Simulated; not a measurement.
# Li: single points about a listed cell, part 2 of 2

How do energy, forces, pressure and gap of Li change under further strains and shifts, distortions that keep the symmetry? Each case is one self-consistent run.

DFT PBE, scalar-relativistic, plane waves, PAW. Earlier steps stand in the parts before.

### Step 5. A change within the space group

Against the listed cell: strain xx, yy, zz, yz, xz, xy = -1.4, -1.4, -1.4, +0.0, +0.0, +0.0 %; atoms moved by 0.25 Å root mean square, at most 0.25 Å.

The input, input.yaml:

```yaml
crystal:
  lattice:
    - [4.3935035895, 0.0, 0.0]
    - [0.0, 4.3935035895, 0.0]
    - [0.0, 0.0, 4.3935035895]
  atoms:
    - { symbol: Li, position: [0.9069710757, 0.0930289243, 0.5930289243] }
    - { symbol: Li, position: [0.4069710757, 0.4069710757, 0.4069710757] }
    - { symbol: Li, position: [0.0930289243, 0.5930289243, 0.9069710757] }
    - { symbol: Li, position: [0.5930289243, 0.9069710757, 0.0930289243] }
basis:
  ecutwfc: 420
kpoints:
  mp_grid: { grid: [10, 10, 10] }
hamiltonian:
  xc: pbe
scf:
  occupations: { method: gaussian, width: 0.1 }
output:
  forces: true
  stress: true
  eigenvalues: true
  write_density: true
  write_potential: true
  elf: true
  volumetric_format: npy
```

Run with:

```
$ dft run input.yaml --threads 1 --pin off --max-ram 1331MiB --backend cpu --events-out ev --progress --plain --runs-dir out
```

The log of the run:

```text
Warning: RAYON_NUM_THREADS=1 ignored (pool sized by the plan → 1); use --threads N
Engine: dft, x86_64-unknown-linux-gnu
Pseudopotentials: kind: paw
Pseudopotential: Li, paw, valence charge 3, recommended cutoff 420 eV (normal), Li.paw
Functional definition: PBE
  parameter kappa = 0.804
  parameter beta = 0.06672455060314922
  exchange = pbe_x(kappa = kappa, mu = beta*pi^2/3)
  correlation = pbe_c(beta = beta)
Crystal: 4 atoms, lattice volume = 84.807 Å³
Basis set: ecut = 420 eV, 1647 PW (Γ), exchange–correlation on 60×60×60 points (8 copies of the dense FFT grid, shifted against one another)
Bands: 10, of which v1, the nominal top of the filled ones, is band 6 counted from 1 (5 counted from 0)
Symmetry: 12 space group operations
Space group: P213 (ITA 198), of the structure as read, at distance tolerance 4.4e-5 Å
k-points: 76 of 1000 (time reversal used)
Non-local potential: Li, projectors of the file, l = 0: 3, l = 1: 2, l = 2: 1
PAW form: soft (Blöchl's): semilocal exchange-correlation on the pseudo side does not see the compensation charge
PAW one-centre angular grid: Li, 110 points (default); XC on 64 Gauss nodes
Initial density: superposition of atomic densities (neutral atoms: chi_scale 0, normalization atom), corrected by the library's trained network
Initial wavefunctions: pseudopotential atomic-orbital guess
Functional: x = pbe(κ = 0.804, μ = 0.2195149727645171), c = pbe(β = 0.06672455060314922)
SCF iter   1: F=—  HF=-817.866086 eV  |F-HF|=—  |Δ(HF+E_count)|=         —  Δρ=9.48e-4  dr2=1.21e-3  ethr=1.77e-3  ⟨swp⟩=4.2  Hψ=4165  notcnv=0
preconditioner: auto → none  [metal: Δε(μ)=0.037 eV  Ē_g=3.652 eV  σ=0.100 eV  W_gap=0.20  n_scr=6 (ndim 8)  ℏωp=8.1 eV  f_vac=0.000  D(μ)=1.54/eV (n_scr^D=6)  sad-step TF]
SCF iter   2: F=—  HF=-817.865881 eV  |F-HF|=—  |Δ(HF+E_count)|=   2.05e-4  Δρ=6.50e-4  dr2=6.13e-4  ethr=1.01e-5  ⟨swp⟩=1.0  Hψ=1376  notcnv=0
SCF iter   3: F=—  HF=-817.865924 eV  |F-HF|=—  |Δ(HF+E_count)|=   4.36e-5  Δρ=1.03e-4  dr2=1.77e-5  ethr=5.11e-6  ⟨swp⟩=1.0  Hψ=756  notcnv=0
SCF iter   4: F=—  HF=-817.865918 eV  |F-HF|=—  |Δ(HF+E_count)|=   6.42e-6  Δρ=6.43e-6  dr2=4.96e-8  ethr=1.48e-7  ⟨swp⟩=1.0  Hψ=760  notcnv=0
iter 5 did not close the SCF: its close was put off for the readings that it lacked (scf_convergence_deferred on its scf_iter line)
SCF iter   5: F=-817.865918 eV  HF=-817.865918 eV  |F-HF|=4.99e-10  |Δ(HF+E_count)|=   1.40e-8  Δρ=8.04e-7  dr2=3.64e-10  ethr=4.14e-10  ⟨swp⟩=2.2  Hψ=942  notcnv=0
SCF iter   6: F=-817.865918 eV  HF=-817.865918 eV  |F-HF|=3.41e-13  |Δ(HF+E_count)|=  5.68e-10  Δρ=4.73e-8  dr2=1.11e-12  ethr=3.03e-12  ⟨swp⟩=3.1  Hψ=3220  notcnv=0
SCF 1 converged in 6 iterations: F = -817.865918 eV  dr2 = 1.11e-12
SCF converged after 6 iterations
Free energy (F): -817.865918 eV
Harris-Foulkes:  -817.865918 eV  (|F-HF|=3.41e-13)
Internal energy: -817.858211 eV  (E = F + TS)
E sigma→0 (E₀):  -817.862064 eV
Entropy (-TS):   -0.007707 eV (-1.927 meV/atom)
Fermi energy:    1.094801 eV
--- Per-component energies (eV) ---
  E_band       = -370.173476
  E_kinetic    = 84.613210
  E_local      = -545.701439  (includes V_loc(G=0)·N_el)
  E_nonlocal   = -132.940788
  E_hartree    = 162.954770
  E_xc         = -40.005953
  E_vxc        = -51.492867  (∫ρ·V_xc dr)
  E_paw        = -84.053753  (= ΣΔE_a)
  E_vpaw       = -50.561171  (= ΣTr[D̂ρ^β])
  E_aug_tail   = 0.000036  (compensation charges beyond the density's cutoff)
  E_ewald      = -262.724295
  E_smearing   = -0.007707  (= −TS)
  E_closure    = 0.000000  (closes the sum)
  Σ components = -817.865918   (vs F -817.865918, Δ=0.00e0)
--- Forces (eV/Å), atoms counted from 1 ---
  atom   1  Li     0.18654519    -0.18654519    -0.18654519
  atom   2  Li     0.18654519     0.18654519     0.18654519
  atom   3  Li    -0.18654519    -0.18654519     0.18654519
  atom   4  Li    -0.18654519     0.18654519    -0.18654519
  max |Σ_I F_I| component: 1.11e-16 eV/Å
--- Stress (GPa, compression-positive) ---
        0.365247       0.000000      -0.000000
        0.000000       0.365247       0.000000
        0.000000      -0.000000       0.365247
  P = ⅓ Tr σ = 0.3652 GPa (3.652 kbar)
--- Band table (eV; the first three rows and the last of 76) ---
  k-point 0: bands = ["-46.0651", "-46.0223", "-46.0223", "-46.0223", "-2.5939", "2.8551", "2.8551", "2.8551", "3.9627", "3.9627"]
  k-point 1: bands = ["-46.0642", "-46.0261", "-46.0221", "-46.0196", "-2.5356", "2.1630", "2.9067", "2.9183", "3.9042", "3.9993"]
  k-point 2: bands = ["-46.0619", "-46.0307", "-46.0214", "-46.0180", "-2.3603", "1.1966", "3.0513", "3.0836", "3.9530", "4.1094"]
  k-point 75: bands = ["-46.0329", "-46.0329", "-46.0329", "-46.0329", "1.0928", "1.0928", "1.0928", "1.0928", "3.0591", "3.0591"]
```

Run time: 15 s. Hardware: 1 thread of an x86-64 CPU, shared host; peak memory 0.37 GiB.

Density in a lattice plane of the grid's cell (edges 4.39 and 4.39 Å, at 0.093 of the third edge), which holds Li.

Ten even steps from ' ' (0.05 e/Å³) to '@' (8.44 e/Å³):
```
                                                
                                                
                                                
                                                
                                                
                                          ......
..                                      ::++**==
::                                    ..==%%@@##
..                                    ..--**##++
                                          ::::..
                                                
                                                
                                                
                                                
                                                
                                                
                                                
                                                
                                                
                                                
```
Columns run along the first of these edges and rows up along the second, over one cell in 24 and 20 even steps from the bottom left corner. Atoms in the plane (fractional): Li at (0.91, 0.59).

ELF in the same plane.

Ten even steps from ' ' (0.01) to '@' (0.99):
```
****************++==--::..      ..::--==++******
++**************++++====--::::::----====++++++++
--==++************++++++==============--::::::::
  ..--==++************++++++++++==--::..        
    ..--==++****************++++--..        ..  
..    ..--++****************++==::      --++**++
**..    ::==****************++==..    --##@@@@@@
%%::    ::==++**************++--..  ..++@@@@@@@@
##..    ::==++****************==..    ==%%@@@@@@
::      --==++****************==::    ..==%%%%##
      ::==++++++++++++********++--..      ....  
    ::--==++++++++++++++++****++++--..          
::--==++++++++++++++++++++++++++++==--::........
==++++++++****++++++++====------================
++************++++++==--::......::--==++++++++++
**************++++==--..          ..::==++******
**************++++--::              ..--++******
**************++==--..              ..--++******
**************++++--..              ..--++******
**************++++==::..          ..::==++******
```
Columns run along the first of these edges and rows up along the second, over one cell in 24 and 20 even steps from the bottom left corner. Atoms in the plane (fractional): Li at (0.91, 0.59).

Both are smooth fields of the valence electrons: close to the nuclei they are not physical.

The highest ELF values outside the cores: 0.69 between the atoms, 1.9 Å from Li.

### Step 6. A distortion that keeps the symmetry

The change: strain xx, yy, zz, yz, xz, xy = -1.3, -1.3, -1.3, +0.0, +0.0, +0.0 %; atoms moved by 0.06 Å root mean square, at most 0.06 Å.

The input, input.yaml:

```yaml
crystal:
  lattice:
    - [4.3964880646, 0.0, 0.0]
    - [0.0, 4.3964880646, 0.0]
    - [0.0, 0.0, 4.3964880646]
  atoms:
    - { symbol: Li, position: [0.8667912618, 0.1332087382, 0.6332087382] }
    - { symbol: Li, position: [0.3667912618, 0.3667912618, 0.3667912618] }
    - { symbol: Li, position: [0.1332087382, 0.6332087382, 0.8667912618] }
    - { symbol: Li, position: [0.6332087382, 0.8667912618, 0.1332087382] }
basis:
  ecutwfc: 420
kpoints:
  mp_grid: { grid: [10, 10, 10] }
hamiltonian:
  xc: pbe
scf:
  occupations: { method: gaussian, width: 0.1 }
output:
  forces: true
  stress: true
  eigenvalues: true
  populations: true
```

Run with:

```
$ dft run input.yaml --threads 1 --pin off --max-ram 1331MiB --backend cpu --events-out ev --progress --plain --runs-dir out
```

The log of the run:

```text
Warning: RAYON_NUM_THREADS=1 ignored (pool sized by the plan → 1); use --threads N
[... 8 set-up lines as earlier in the session ...]
Crystal: 4 atoms, lattice volume = 84.980 Å³
Basis set: ecut = 420 eV, 1647 PW (Γ), exchange–correlation on 60×60×60 points (8 copies of the dense FFT grid, shifted against one another)
Bands: 10, of which v1, the nominal top of the filled ones, is band 6 counted from 1 (5 counted from 0)
[... 2 set-up lines as earlier in the session ...]
k-points: 76 of 1000 (time reversal used)
[... 6 set-up lines as earlier in the session ...]
SCF iter   1: F=—  HF=-817.711055 eV  |F-HF|=—  |Δ(HF+E_count)|=         —  Δρ=1.04e-3  dr2=1.44e-3  ethr=1.77e-3  ⟨swp⟩=4.2  Hψ=4134  notcnv=0
preconditioner: auto → none  [metal: Δε(μ)=0.024 eV  Ē_g=3.617 eV  σ=0.100 eV  W_gap=0.13  n_scr=6 (ndim 8)  ℏωp=8.1 eV  f_vac=0.000  D(μ)=1.74/eV (n_scr^D=6)  sad-step TF]
SCF iter   2: F=—  HF=-817.710895 eV  |F-HF|=—  |Δ(HF+E_count)|=   1.60e-4  Δρ=7.09e-4  dr2=7.28e-4  ethr=1.20e-5  ⟨swp⟩=1.0  Hψ=1368  notcnv=0
SCF iter   3: F=—  HF=-817.710960 eV  |F-HF|=—  |Δ(HF+E_count)|=   6.51e-5  Δρ=1.01e-4  dr2=1.71e-5  ethr=6.07e-6  ⟨swp⟩=1.0  Hψ=756  notcnv=0
SCF iter   4: F=—  HF=-817.710882 eV  |F-HF|=—  |Δ(HF+E_count)|=   7.83e-5  Δρ=6.72e-6  dr2=5.02e-8  ethr=1.42e-7  ⟨swp⟩=1.0  Hψ=756  notcnv=0
iter 5 did not close the SCF: its close was put off for the readings that it lacked (scf_convergence_deferred on its scf_iter line)
SCF iter   5: F=-817.710882 eV  HF=-817.710882 eV  |F-HF|=3.63e-10  |Δ(HF+E_count)|=   2.20e-8  Δρ=6.48e-7  dr2=1.50e-10  ethr=4.18e-10  ⟨swp⟩=2.0  Hψ=909  notcnv=0
SCF iter   6: F=-817.710882 eV  HF=-817.710882 eV  |F-HF|=5.68e-13  |Δ(HF+E_count)|=  4.40e-10  Δρ=3.91e-8  dr2=7.19e-13  ethr=1.25e-12  ⟨swp⟩=1.1  Hψ=2355  notcnv=0
SCF 1 converged in 6 iterations: F = -817.710882 eV  dr2 = 7.19e-13
SCF converged after 6 iterations
Free energy (F): -817.710882 eV
Harris-Foulkes:  -817.710882 eV  (|F-HF|=5.68e-13)
Internal energy: -817.702168 eV  (E = F + TS)
E sigma→0 (E₀):  -817.706525 eV
Entropy (-TS):   -0.008713 eV (-2.178 meV/atom)
Fermi energy:    1.130772 eV
--- Per-component energies (eV) ---
  E_band       = -370.734465
  E_kinetic    = 84.652628
  E_local      = -547.879357  (includes V_loc(G=0)·N_el)
  E_nonlocal   = -132.924351
  E_hartree    = 163.729373
  E_xc         = -39.995213
  E_vxc        = -51.479279  (∫ρ·V_xc dr)
  E_paw        = -84.057832  (= ΣΔE_a)
  E_vpaw       = -50.562883  (= ΣTr[D̂ρ^β])
  E_aug_tail   = 0.000034  (compensation charges beyond the density's cutoff)
  E_ewald      = -261.227452
  E_smearing   = -0.008713  (= −TS)
  E_closure    = 0.000000  (closes the sum)
  Σ components = -817.710882   (vs F -817.710882, Δ=0.00e0)
--- Forces (eV/Å), atoms counted from 1 ---
  atom   1  Li    -0.05355529     0.05355529     0.05355529
  atom   2  Li    -0.05355529    -0.05355529    -0.05355529
  atom   3  Li     0.05355529     0.05355529    -0.05355529
  atom   4  Li     0.05355529    -0.05355529     0.05355529
  max |Σ_I F_I| component: 1.39e-17 eV/Å
--- Stress (GPa, compression-positive) ---
        0.510114       0.000000       0.000000
        0.000000       0.510114       0.000000
        0.000000       0.000000       0.510114
  P = ⅓ Tr σ = 0.5101 GPa (5.101 kbar)
--- Band table (eV; the first three rows and the last of 76) ---
  k-point 0: bands = ["-46.1369", "-46.0904", "-46.0904", "-46.0904", "-2.5906", "3.1637", "3.1637", "3.1637", "3.4879", "3.4879"]
  k-point 1: bands = ["-46.1360", "-46.0945", "-46.0901", "-46.0874", "-2.5324", "2.2183", "3.1857", "3.1973", "3.4974", "3.5424"]
  k-point 2: bands = ["-46.1335", "-46.0997", "-46.0893", "-46.0855", "-2.3575", "1.2081", "3.2477", "3.2789", "3.6806", "3.7153"]
  k-point 75: bands = ["-46.1019", "-46.1019", "-46.1019", "-46.1019", "1.1425", "1.1425", "1.1425", "1.1425", "2.9270", "2.9270"]
--- Löwdin populations: 4 sites ---
  site symbol       q [e]
     0     Li      2.8785
     1     Li      2.8785
     2     Li      2.8785
     3     Li      2.8785
  spilling = 0.040505 (of n_electrons = 12.000000)
```

Wall time 16 s (1 thread of an x86-64 CPU, shared host); peak memory 0.37 GiB.

Per atom:

```csv
atom,Löwdin electrons
Li1,2.88
Li2,2.88
Li3,2.88
Li4,2.88
```

The Löwdin counts miss 0.49 of the 12 electrons, which the atomic orbitals do not span, so they are no charges.

### Step 7. Results

What follows sums up all 2 parts.

| step | case | energy (meV/atom) | pressure (GPa) | largest force (eV/Å) | gap on the mesh (eV) |
| --- | --- | --- | --- | --- | --- |
| 2 | a distortion that keeps the symmetry | +0.0 | -0.9 | 0.03 | 0.00 |
| 3 | a distortion of lower symmetry | +0.2* | 1.3 | 0.44 | 0.00 |
| 4 | a distortion of lower symmetry | -6.6* | -0.4 | 0.15 | 0.00 |
| 5 | a change within the space group | -48.6 | 0.4 | 0.32 | 0.00 |
| 6 | a distortion that keeps the symmetry | -9.8 | 0.5 | 0.09 | 0.00 |

Energies are counted from step 2, with the smearing taken to zero; a star marks another k mesh, which can shift energies by itself, so starred rows don't rank against the others. A gap of 0.00 means none on the mesh at this level.

Among the distorted cells of the listed formula and level the largest force, 0.44 eV/Å, comes in step 3, shared by 3 atoms. The pressure is 1.3 GPa in the smallest cell and -0.9 GPa in the largest; between them shape and moved atoms count too. The distorted cells of the listed formula and level show no gap on the mesh.
